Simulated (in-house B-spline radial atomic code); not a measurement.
# Xe⁴⁷⁺: ionisation energy by several methods

Aim: the ionisation energy of Xe⁴⁷⁺ by several methods, each as the difference of two self-consistent energies (Xe⁴⁷⁺ and the next ion, [He] 2s2 2p2).

The numbers are computed with in-house B-spline radial atomic code version 1 (non-relativistic, several functionals, spin-polarised, exact exchange averaged over the configuration; spherical all-electron atom at the radial basis limit), except any that are marked as measured or tabulated.

### 1 The atom as given

| Quantity | Value |
| --- | --- |
| element | xenon (Z = 54) |
| charge | +47 |
| electrons | 7 |
| configuration | [He] 2s2 2p3 |
| nucleus | point |

The outer shells:

[He] 2s2 2p3
```
[He] core
2s [↑↓]
2p [↑ ][↑ ][↑ ]
```

Where spins are not typed, each open shell is filled with up spins first.

### 2 LC-ωPBE

Input settings:

```ini
Z = 54
electrons = 7.0
configuration = [He] 2s2 2p3
hamiltonian = nr
method = lc_wpbe
spin_polarised = True
exact_exchange = averaged over the configuration
```

Command:

```bash
python run_scf.py task.json out
```

The settings of every run stand in task.json; they run in order.

Main fields of the result record, rounded:

```text
status: converged
scf [iteration, energy, orbital gradient]:
  - [1, -4499.9122779, 6.53]
  - [2, -4507.96880291, 0.144]
  - [3, -4507.97576227, 0.0694]
  - [4, -4507.97737827, 0.0334]
  - [5, -4507.97786597, 0.00124]
  - [6, -4507.97786664, 4.92e-06]
  - [7, -4507.97786664, 1.56e-08]
energy [hartree]: {"total": -4507.97786664, "kinetic": 4507.75220942, "nuclear": -9241.19775529, "coulomb": 292.054137788, "exact_exchange": -1.5786100095, "xc": -65.0078485405}
orbitals [hartree, bohr; first row names the columns]:
  - ["name", "occ", "eps", "<r>", "<r^2>", "<1/r>", "r_max", "density_at_nucleus", "spin_orbit_zeta"]
  - ["1s up", 1.0, -1355.0022, 0.028086, 0.0010541, 53.544, 0.018629, 49302.0, "-"]
  - ["1s down", 1.0, -1353.6766, 0.028061, 0.0010521, 53.581, 0.01862, 49370.0, "-"]
  - ["2s up", 1.0, -310.01188, 0.11618, 0.015771, 12.845, 0.10041, 5665.5, "-"]
  - ["2s down", 1.0, -307.7878, 0.11657, 0.015878, 12.785, 0.10064, 5607.8, "-"]
  - ["2p up", 3.0, -303.36547, 0.098183, 0.011613, 12.793, 0.077965, "-", 7.9497]
sum_r [bohr^k]: {"-1": 171.1333, "1": 0.5834464, "2": 0.06859482}
density_at_nucleus [bohr^-3]: 109945.3
spin_density_at_nucleus [bohr^-3]: -9.9327
mass_velocity [hartree]: -655.763
darwin [hartree]: 496.6163
radius_at_0.001 [bohr]: 0.4183
radius_enclosing_fraction [bohr]: {"0.5": 0.07903, "0.9": 0.1549, "0.99": 0.2294}
slater [hartree]:
  F0(2s up,2s up): 7.7693
  F0(2s up,2s down): 7.7562
  F0(2s up,2p up): 8.3354
  G1(2s up,2p up): 4.6153
  F0(2s down,2s down): 7.7432
  F0(2s down,2p up): 8.319
  F0(2p up,2p up): 9.2581
  F2(2p up,2p up): 4.4566
ionisation_energy [hartree]: 307.362574
```

Wall time 0.39 s (1 thread, shared host).

The run also solves the next ion with the same method; the record keeps the difference, ionisation_energy. radius_at_0.001 is where the density falls to 0.001 electrons per bohr³.

Radial density 4πr²n(r) and radial functions P(r) = rR(r):

| r (bohr) | 4πr²n | 2s down | 2p up |
| --- | --- | --- | --- |
| 0.00142 | 2.389 | 0.3489 | 0.0077 |
| 0.00191 | 4.100 | 0.4567 | 0.0138 |
| 0.00257 | 6.911 | 0.5924 | 0.0245 |
| 0.00346 | 11.38 | 0.7585 | 0.0434 |
| 0.00467 | 18.18 | 0.9554 | 0.0766 |
| 0.00629 | 27.68 | 1.1706 | 0.1330 |
| 0.00847 | 39.65 | 1.3820 | 0.2275 |
| 0.0114 | 52.34 | 1.5449 | 0.3811 |
| 0.0154 | 62.14 | 1.5869 | 0.6251 |
| 0.0207 | 64.04 | 1.4078 | 0.9812 |
| 0.0279 | 56.14 | 0.8986 | 1.4742 |
| 0.0376 | 43.83 | 0.0023 | 2.0762 |
| 0.0506 | 38.39 | -1.1903 | 2.6809 |
| 0.0682 | 43.98 | -2.3823 | 3.0915 |
| 0.0919 | 47.63 | -3.0790 | 3.0572 |
| 0.124 | 34.89 | -2.8923 | 2.4578 |
| 0.167 | 14.32 | -1.9457 | 1.5030 |
| 0.225 | 2.719 | -0.8731 | 0.6356 |
| 0.303 | 0.1873 | -0.2331 | 0.1641 |
| 0.408 | 0.003327 | -0.0314 | 0.0218 |

Clear maxima of the radial density (full grid of the record): 0.018, 0.092 bohr.

### 3 M06-2X

Changes to the settings of step 2:

```diff
@@ -4,3 +4,3 @@
 hamiltonian = nr
-method = lc_wpbe
+method = m062x
 spin_polarised = True
```

Main fields:

```text
status: converged
scf [iteration, energy, orbital gradient]:
  - [1, -4508.63758718, 0.198]
  - [2, -4508.64075383, 0.00198]
  - [3, -4508.64075407, 0.001]
  - [4, -4508.64075413, 0.000504]
  - [5, -4508.64075415, 5.25e-06]
  - [6, -4508.64075415, 1.26e-07]
energy [hartree]: {"total": -4508.64075415, "kinetic": 4508.32177437, "nuclear": -9241.83858161, "coulomb": 292.13840798, "exact_exchange": -36.1867550629, "xc": -31.0755998258}
orbitals [hartree, bohr; first row names the columns]:
  - ["name", "occ", "eps", "<r>"]
  - ["1s up", 1.0, -1361.5998, 0.028102]
  - ["1s down", 1.0, -1359.6692, 0.028049]
  - ["2s up", 1.0, -312.03584, 0.11618]
  - ["2s down", 1.0, -309.0727, 0.11658]
  - ["2p up", 3.0, -305.41219, 0.098103]
sum_r [bohr^k]: {"-1": 171.1452, "1": 0.5832215, "2": 0.06853696}
ionisation_energy [hartree]: 307.37814
```

It took 0.17 s on 1 thread, shared host.

Meta-GGA runs start from a PBE run whose iterations are not counted.

### 4 r2SCAN0

Changes to the settings of step 3:

```diff
@@ -4,3 +4,3 @@
 hamiltonian = nr
-method = m062x
+method = r2scan0
 spin_polarised = True
```

Main fields:

```text
status: converged
scf [iteration, energy, orbital gradient]:
  - [1, -4508.52396705, 0.19]
  - [2, -4508.52596552, 0.00156]
  - [3, -4508.5259657, 0.000794]
  - [4, -4508.52596574, 0.000403]
  - [5, -4508.52596576, 6.32e-06]
  - [6, -4508.52596576, 6.39e-08]
energy [hartree]: {"total": -4508.52596576, "kinetic": 4508.2907545, "nuclear": -9241.76645669, "coulomb": 292.098078683, "exact_exchange": -16.7550396538, "xc": -50.3933025998}
orbitals [hartree, bohr; first row names the columns]:
  - ["name", "occ", "eps", "<r>"]
  - ["1s up", 1.0, -1359.8015, 0.02809]
  - ["1s down", 1.0, -1357.7892, 0.02804]
  - ["2s up", 1.0, -311.66018, 0.11605]
  - ["2s down", 1.0, -308.3978, 0.11663]
  - ["2p up", 3.0, -304.67345, 0.098162]
sum_r [bohr^k]: {"-1": 171.1438, "1": 0.5832893, "2": 0.06853957}
ionisation_energy [hartree]: 307.74186
```

It took 0.18 s on 1 thread, shared host.

### 5 Results

| method | rung | total energy (hartree) | ΔSCF (eV) | −ε highest (eV) | ΔSCF less tabulated (eV) |
| --- | --- | --- | --- | --- | --- |
| M06-2X | global hybrid | -4508.6408 | 8364.19 | 8310.69 (2p up) | -17.81 |
| r2SCAN0 | global hybrid | -4508.5260 | 8374.08 | 8290.59 (2p up) | -7.92 |
| LC-ωPBE | range-separated hybrid | -4507.9779 | 8363.76 | 8255.00 (2p up) | -18.24 |

**Reading.** Against the tabulated ionisation energy, 8382 ± 4 eV (tabulated theoretical; NIST Atomic Spectra Database), the best here is r2SCAN0 (-7.92 eV) and the worst LC-ωPBE (-18.24 eV, or 0.22 %). These runs lack relativity altogether, which can outweigh the gaps between the methods, so the nearest may be so by luck. These runs leave out relativity, which matters at this nuclear charge. Open shells are averaged (over orientations, and over spins where the run is restricted), while tables refer to the lowest levels.

What each method cost (CPU seconds, one thread, shared host; runs marked * also made radial tables):

| method | CPU time | miss (eV) |
| --- | --- | --- |
| M06-2X | 0.17 s | -17.81 |
| r2SCAN0 | 0.18 s | -7.92 |
| LC-ωPBE* | 0.38 s | -18.24 |
